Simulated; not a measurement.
# An interface of Ru on Si, part 2 of 4

This session takes Si and sets out to strain Ru to the base's plane, then build the interface, and read its line-up and energy.

DFT PBE, scalar-relativistic, plane waves, PAW.

## Step 4: Single point of the strained film

input.yaml reads:

```yaml
crystal:
  lattice:
    - [5.469762429, 0.0, 3.9e-09]
    - [-2.7348812145, 8.2046436436, -7.0e-10]
    - [-1.3674406056, 4.0e-10, 2.3926662856]
  atoms:
    - { symbol: Ru, position: [0.3956031312, 0.125, 0.3324125237] }
    - { symbol: Ru, position: [0.6456031312, 0.625, 0.3324125237] }
    - { symbol: Ru, position: [0.8956031312, 0.125, 0.3324125237] }
    - { symbol: Ru, position: [0.1456031312, 0.625, 0.3324125237] }
    - { symbol: Ru, position: [0.3543968688, 0.375, 0.6675874763] }
    - { symbol: Ru, position: [0.6043968688, 0.875, 0.6675874763] }
    - { symbol: Ru, position: [0.8543968688, 0.375, 0.6675874763] }
    - { symbol: Ru, position: [0.1043968688, 0.875, 0.6675874763] }
basis:
  ecutwfc: 420
kpoints:
  mp_grid: { grid: [7, 5, 14] }
hamiltonian:
  xc: pbe
scf:
  occupations: { method: gaussian, width: 0.1 }
output:
  forces: true
  stress: true
  eigenvalues: true
```

The run is started by

```
> dft run input.yaml --threads 8 --pin off --max-ram 20480MiB --backend cpu --events-out ev --progress --plain --runs-dir out
```

Standard output, cut to the lines that bear on the results:

```text
[...]
SCF converged after 6 iterations
Free energy (F): -47029.079599 eV
[...]
E sigma→0 (E₀):  -47029.059792 eV
Entropy (-TS):   -0.039614 eV (-4.952 meV/atom)
Fermi energy:    23.884726 eV
[...]
--- Forces (eV/Å), atoms counted from 1 ---
  atom   1  Ru     0.00000005     0.00000002    -0.00282415
  atom   2  Ru     0.00000005     0.00000002    -0.00282415
  atom   3  Ru     0.00000005     0.00000002    -0.00282415
[...]
  atom   5  Ru    -0.00000005    -0.00000002     0.00282415
  atom   6  Ru    -0.00000005    -0.00000002     0.00282415
  atom   7  Ru    -0.00000005    -0.00000002     0.00282415
  atom   8  Ru    -0.00000005    -0.00000002     0.00282415
[...]
--- Stress (GPa, compression-positive) ---
        3.748958       0.052626       0.000001
        0.052626      27.931446      -0.000000
        0.000001      -0.000000      -0.047996
  P = ⅓ Tr σ = 10.5441 GPa (105.441 kbar)
--- Band table (eV; the first three rows and the last of 246) ---
[...]
```

Run time: 3.5 s. Hardware: 8 threads of AMD EPYC 9R45 (Zen 5), shared host; peak memory 1.7 GiB.

## Step 5: Building the stack

24 atoms of Ru (100) lie on 18 atoms of Si (100), repeated as a superlattice. The planes that meet are Si and Ru at one interface, Si and Ru at the other. The film is shifted by (0, 0) of the plane's vectors.

The stack as built. Its planes from the bottom up:

| plane | atoms per cell | height over the lowest (Å) |
| --- | --- | --- |
| 1 | Si3 | 0.00 |
| 2 | Si3 | 1.37 |
| 3 | Si3 | 2.73 |
| 4 | Si3 | 4.10 |
| 5 | Si3 | 5.47 |
| 6 | Si3 | 6.84 |
| 7 | Ru4 | 9.48 |
| 8 | Ru4 | 10.28 |
| 9 | Ru4 | 11.87 |
| 10 | Ru4 | 12.67 |
| 11 | Ru4 | 14.26 |
| 12 | Ru4 | 15.06 |

(Part 2 of 4 ends here.)
